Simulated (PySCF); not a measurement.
# From one method to the next for SiSe

Starting from one script, swap the method and compare what comes out for SiSe.

Computed with PySCF 2.14.0. Level: method and basis as typed in the scripts.

### Step 1. Starting geometry

SiSe: 2 atoms, charge 0, spin multiplicity 1.

Bond lengths: Si1–Se2 2.230 Å.

### Step 2. Base script

The input, input.py:

```python
from pyscf import gto, scf, mp

mol = gto.M(
    atom='Si 0 0 0; Se 0 0 2.23',
    basis='cc-pvdz',
    charge=0,
    spin=0,
    verbose=4,
)
mf = scf.UHF(mol)
mf.kernel()
mp.MP2(mf).kernel()
mf.dip_moment()
print('orbital energies (hartree):', [e[max(0, n-3):n+3].round(4) for e, n in zip(mf.mo_energy, mol.nelec)])
```

Command:

```sh
$ python input.py
```

The log of this run is left out.

Base result: E(SCF) = -2688.748266 Eh, 11 cycles, E(MP2) − E(SCF) = -0.22548 Eh, μ = 2.85 D (of the SCF density).

The bond length is a typed value, not an optimised one.

### Step 3. Slater, (UKS)

Variant 1 changes functional: none (Hartree–Fock) → slater,; SCF type: UHF → UKS; step after the SCF: mp2 → analyze.

The input, input.py:

```python
from pyscf import gto, dft

mol = gto.M(
    atom='Si 0 0 0; Se 0 0 2.23',
    basis='cc-pvdz',
    charge=0,
    spin=0,
    verbose=4,
)
mf = dft.UKS(mol, xc='slater,')
mf.kernel()
mf.analyze()
print('orbital energies (hartree):', [e[max(0, n-3):n+3].round(4) for e, n in zip(mf.mo_energy, mol.nelec)])
```

Command:

```sh
$ python input.py
```

The log of the run:

```text
PySCF version 2.14.0

[INPUT] verbose = 4
[INPUT] num. atoms = 2
[INPUT] num. electrons = 48
[INPUT] charge = 0
[INPUT] spin (= nelec alpha-beta = 2S) = 0
[INPUT] symmetry False subgroup None
[INPUT] Mole.unit = angstrom
[INPUT] Symbol           X                Y                Z      unit          X                Y                Z       unit  Magmom
[INPUT]  1 Si     0.000000000000   0.000000000000   0.000000000000 AA    0.000000000000   0.000000000000   0.000000000000 Bohr   0.0
[INPUT]  2 Se     0.000000000000   0.000000000000   2.230000000000 AA    0.000000000000   0.000000000000   4.214089257780 Bohr   0.0

nuclear repulsion = 112.954418115659
number of shells = 11
number of NR pGTOs = 118
number of NR cGTOs = 45
basis = cc-pvdz
ecp = {}

******** <class 'pyscf.dft.uks.UKS'> ********
method = UKS
initial guess = minao
damping factor = 0
level_shift factor = 0
DIIS = <class 'pyscf.scf.diis.CDIIS'>
diis_start_cycle = 1
diis_space = 8
diis_damp = 0
SCF conv_tol = 1e-09
SCF conv_tol_grad = None
SCF max_cycles = 50
direct_scf = True
direct_scf_tol = 1e-13
number electrons alpha = 24  beta = 24
XC library pyscf.dft.libxc version 7.0.0
    S. Lehtola, C. Steigemann, M. J.T. Oliveira, and M. A.L. Marques.,  SoftwareX 7, 1–5 (2018)
XC functionals = slater,
    P. A. M. Dirac.,  Math. Proc. Cambridge Philos. Soc. 26, 376 (1930)
    F. Bloch.,  Z. Phys. 57, 545 (1929)
radial grids:
    Treutler-Ahlrichs [JCP 102, 346 (1995); DOI:10.1063/1.469408] (M4) radial grids

becke partition: Becke, JCP 88, 2547 (1988); DOI:10.1063/1.454033
pruning grids: <function nwchem_prune>
grids dens level: 3
symmetrized grids: False
atomic radii adjust function: <function treutler_atomic_radii_adjust>
small_rho_cutoff = 0
Set gradient conv threshold to 3.16228e-05
tot grids = 39608
init E= -2681.43684810386
[... the frontier-level lines of each cycle are left out ...]
cycle= 1 E= -2682.23045495173  delta_E= -0.794  |g|= 0.303  |ddm|= 0.937
cycle= 2 E= -2680.18756591657  delta_E= 2.04  |g|= 1.31  |ddm|= 1.77
cycle= 3 E= -2682.32353527661  delta_E= -2.14  |g|= 0.0697  |ddm|= 1.47
cycle= 4 E= -2682.32694337927  delta_E= -0.00341  |g|= 0.0224  |ddm|= 0.073
cycle= 5 E= -2682.32721487896  delta_E= -0.000271  |g|= 0.0167  |ddm|= 0.0242
cycle= 6 E= -2682.32740121516  delta_E= -0.000186  |g|= 0.00834  |ddm|= 0.00989
cycle= 7 E= -2682.32745425186  delta_E= -5.3e-05  |g|= 0.00233  |ddm|= 0.00598
cycle= 8 E= -2682.32745907854  delta_E= -4.83e-06  |g|= 0.00029  |ddm|= 0.00269
cycle= 9 E= -2682.32745915787  delta_E= -7.93e-08  |g|= 4.25e-05  |ddm|= 0.000366
cycle= 10 E= -2682.32745915955  delta_E= -1.67e-09  |g|= 1.49e-06  |ddm|= 4.62e-05
cycle= 11 E= -2682.32745915956  delta_E= -9.55e-12  |g|= 9.02e-07  |ddm|= 7.11e-06
Extra cycle  E= -2682.32745915956  delta_E= -3.64e-12  |g|= 2e-06  |ddm|= 5.62e-06
converged SCF energy = -2682.32745915956  <S^2> = 1.9262814e-10  2S+1 = 1
**** SCF Summaries ****
Total Energy =                       -2682.327459159558657
Nuclear Repulsion Energy =             112.954418115659195
One-electron Energy =                -3967.810940359046072
Two-electron Energy =                 1172.529063083828078
Two-electron Coulomb Energy =         1271.669190733740834
DFT Exchange-Correlation Energy =      -99.140127649912785
**** MO energy ****
                             alpha | beta                alpha | beta
MO #1   energy= -451.213454936705  | -451.213454879384  occ= 1 | 1
MO #2   energy= -65.0908630502011  | -65.0908631345915  occ= 1 | 1
MO #3   energy= -57.2648922631597  | -57.2648922290372  occ= 1 | 1
MO #4   energy= -51.4711339584149  | -51.4711338996553  occ= 1 | 1
MO #5   energy= -51.4711339584147  | -51.4711338996551  occ= 1 | 1
MO #6   energy= -51.4708511032777  | -51.4708510679035  occ= 1 | 1
MO #7   energy= -7.45660362272309  | -7.45660353703278  occ= 1 | 1
MO #8   energy= -5.46379372204222  | -5.46379360701083  occ= 1 | 1
MO #9   energy= -5.46379372204216  | -5.4637936070108   occ= 1 | 1
MO #10  energy= -5.46375817610331  | -5.46375811068842  occ= 1 | 1
MO #11  energy= -5.00870798134707  | -5.00870810555906  occ= 1 | 1
MO #12  energy= -3.4517989936638   | -3.45179916589859  occ= 1 | 1
MO #13  energy= -3.45179899366379  | -3.45179916589858  occ= 1 | 1
MO #14  energy= -3.44634418425074  | -3.44634428951379  occ= 1 | 1
MO #15  energy= -1.9214399816899   | -1.92143987300345  occ= 1 | 1
MO #16  energy= -1.92089697258491  | -1.92089684753755  occ= 1 | 1
MO #17  energy= -1.92089697258489  | -1.92089684753753  occ= 1 | 1
MO #18  energy= -1.92072573861566  | -1.92072556138152  occ= 1 | 1
MO #19  energy= -1.92072342296541  | -1.9207232457336   occ= 1 | 1
MO #20  energy= -0.57295814610806  | -0.572957550592968 occ= 1 | 1
MO #21  energy= -0.361808981797565 | -0.361809608914258 occ= 1 | 1
MO #22  energy= -0.205602243110473 | -0.205602276362956 occ= 1 | 1
MO #23  energy= -0.197850330790793 | -0.197849978446917 occ= 1 | 1
MO #24  energy= -0.197850330790792 | -0.197849978446916 occ= 1 | 1
MO #25  energy= -0.0885424041703557 | -0.0885430621033675 occ= 0 | 0
MO #26  energy= -0.0885424041703551 | -0.0885430621033658 occ= 0 | 0
MO #27  energy= 0.0289531284146883 | 0.0289528454674191 occ= 0 | 0
MO #28  energy= 0.216548960463145  | 0.216548372765405  occ= 0 | 0
MO #29  energy= 0.277567443449238  | 0.277567085546154  occ= 0 | 0
MO #30  energy= 0.28818665497835   | 0.288185728540372  occ= 0 | 0
MO #31  energy= 0.288186654978353  | 0.288185728540385  occ= 0 | 0
MO #32  energy= 0.333802587198254  | 0.333802043024016  occ= 0 | 0
MO #33  energy= 0.333802587198272  | 0.33380204302403   occ= 0 | 0
MO #34  energy= 0.33967740476912   | 0.339675894065846  occ= 0 | 0
MO #35  energy= 0.339677407012218  | 0.339675896308815  occ= 0 | 0
MO #36  energy= 0.368482935636158  | 0.368483154102416  occ= 0 | 0
MO #37  energy= 0.469354968229884  | 0.469355648119545  occ= 0 | 0
MO #38  energy= 0.4693549682299    | 0.469355648119554  occ= 0 | 0
MO #39  energy= 0.538274931810283  | 0.538275192147714  occ= 0 | 0
MO #40  energy= 0.549378496986954  | 0.549379635907725  occ= 0 | 0
MO #41  energy= 0.549378673209461  | 0.549379812134556  occ= 0 | 0
MO #42  energy= 0.624438518089183  | 0.624438277132008  occ= 0 | 0
MO #43  energy= 0.700876953818199  | 0.700877255867126  occ= 0 | 0
MO #44  energy= 0.700876953818223  | 0.700877255867141  occ= 0 | 0
MO #45  energy= 0.997688859504106  | 0.997689045488588  occ= 0 | 0

To work with the spin densities directly, `use mulliken_meta_spin()` only printing them here.

 ** Mulliken spin pop alpha/beta on meta-lowdin orthogonal AOs **
 ** Mulliken Spin Density (per AO)  **
spin_pop of  0 Si 1s       -0.00000
spin_pop of  0 Si 2s        0.00000
spin_pop of  0 Si 3s       -0.00000
spin_pop of  0 Si 4s       -0.00000
spin_pop of  0 Si 2px       0.00000
spin_pop of  0 Si 2py       0.00000
spin_pop of  0 Si 2pz       0.00000
spin_pop of  0 Si 3px      -0.00001
spin_pop of  0 Si 3py      -0.00001
spin_pop of  0 Si 3pz      -0.00000
spin_pop of  0 Si 4px      -0.00000
spin_pop of  0 Si 4py      -0.00000
spin_pop of  0 Si 4pz      -0.00000
spin_pop of  0 Si 3dxy     -0.00000
spin_pop of  0 Si 3dyz     -0.00000
spin_pop of  0 Si 3dz^2    -0.00000
spin_pop of  0 Si 3dxz     -0.00000
spin_pop of  0 Si 3dx2-y2   -0.00000
spin_pop of  1 Se 1s        0.00000
spin_pop of  1 Se 2s        0.00000
spin_pop of  1 Se 3s       -0.00000
spin_pop of  1 Se 4s        0.00000
spin_pop of  1 Se 5s       -0.00000
spin_pop of  1 Se 2px       0.00000
spin_pop of  1 Se 2py       0.00000
spin_pop of  1 Se 2pz       0.00000
spin_pop of  1 Se 3px       0.00000
spin_pop of  1 Se 3py       0.00000
spin_pop of  1 Se 3pz      -0.00000
spin_pop of  1 Se 4px       0.00001
spin_pop of  1 Se 4py       0.00001
spin_pop of  1 Se 4pz       0.00000
spin_pop of  1 Se 5px      -0.00000
spin_pop of  1 Se 5py      -0.00000
spin_pop of  1 Se 5pz      -0.00000
spin_pop of  1 Se 3dxy     -0.00000
spin_pop of  1 Se 3dyz     -0.00000
spin_pop of  1 Se 3dz^2    -0.00000
spin_pop of  1 Se 3dxz     -0.00000
spin_pop of  1 Se 3dx2-y2   -0.00000
spin_pop of  1 Se 4dxy      0.00000
spin_pop of  1 Se 4dyz     -0.00000
spin_pop of  1 Se 4dz^2    -0.00000
spin_pop of  1 Se 4dxz     -0.00000
spin_pop of  1 Se 4dx2-y2    0.00000
 ** Mulliken Spin Density (per atom)  **
spin density of  0 Si =     -0.00002
spin density of  1 Se =      0.00002
 ** Mulliken pop alpha/beta on meta-lowdin orthogonal AOs **
 ** Mulliken pop       alpha | beta **
pop of  0 Si 1s        1.00000 | 1.00000
pop of  0 Si 2s        0.99979 | 0.99979
pop of  0 Si 3s        0.92854 | 0.92854
pop of  0 Si 4s        0.00518 | 0.00518
pop of  0 Si 2px       0.99984 | 0.99984
pop of  0 Si 2py       0.99984 | 0.99984
pop of  0 Si 2pz       0.99986 | 0.99986
pop of  0 Si 3px       0.26231 | 0.26232
pop of  0 Si 3py       0.26231 | 0.26232
pop of  0 Si 3pz       0.44211 | 0.44211
pop of  0 Si 4px       0.00008 | 0.00008
pop of  0 Si 4py       0.00008 | 0.00008
pop of  0 Si 4pz       0.00336 | 0.00336
pop of  0 Si 3dxy      0.00000 | 0.00000
pop of  0 Si 3dyz      0.00314 | 0.00314
pop of  0 Si 3dz^2     0.00413 | 0.00413
pop of  0 Si 3dxz      0.00314 | 0.00314
pop of  0 Si 3dx2-y2    0.00000 | 0.00000
pop of  1 Se 1s        1.00000 | 1.00000
pop of  1 Se 2s        0.99998 | 0.99998
pop of  1 Se 3s        0.99974 | 0.99974
pop of  1 Se 4s        0.93210 | 0.93210
pop of  1 Se 5s        0.00210 | 0.00210
pop of  1 Se 2px       1.00000 | 1.00000
pop of  1 Se 2py       1.00000 | 1.00000
pop of  1 Se 2pz       1.00000 | 1.00000
pop of  1 Se 3px       0.99988 | 0.99988
pop of  1 Se 3py       0.99988 | 0.99988
pop of  1 Se 3pz       0.99988 | 0.99988
pop of  1 Se 4px       0.73322 | 0.73322
pop of  1 Se 4py       0.73322 | 0.73322
pop of  1 Se 4pz       0.67844 | 0.67844
pop of  1 Se 5px       0.00011 | 0.00011
pop of  1 Se 5py       0.00011 | 0.00011
pop of  1 Se 5pz       0.00200 | 0.00200
pop of  1 Se 3dxy      0.99989 | 0.99989
pop of  1 Se 3dyz      0.99988 | 0.99988
pop of  1 Se 3dz^2     0.99985 | 0.99985
pop of  1 Se 3dxz      0.99988 | 0.99988
pop of  1 Se 3dx2-y2    0.99989 | 0.99989
pop of  1 Se 4dxy      0.00011 | 0.00011
pop of  1 Se 4dyz      0.00153 | 0.00153
pop of  1 Se 4dz^2     0.00293 | 0.00293
pop of  1 Se 4dxz      0.00153 | 0.00153
pop of  1 Se 4dx2-y2    0.00011 | 0.00011
In total            24.00000 | 24.00000
 ** Mulliken atomic charges   ( Nelec_alpha | Nelec_beta ) **
charge of  0Si =      0.17251  (     6.91374      6.91376 )
charge of  1Se =     -0.17251  (    17.08626     17.08624 )
Dipole moment(X, Y, Z, Debye): -0.00000,  0.00000, -1.40102
orbital energies (hartree): [array([-0.2056, -0.1979, -0.1979, -0.0885, -0.0885,  0.029 ]), array([-0.2056, -0.1978, -0.1978, -0.0885, -0.0885,  0.029 ])]
```

Wall time 1.9 s (1 thread, shared host).

The functional (slater,) was meant as a poor choice, so the numbers below may not describe SiSe as the base run means it. This run: E(SCF) = -2682.327459 Eh, 11 cycles, μ = 1.40 D.

[end of part 1 of 3]
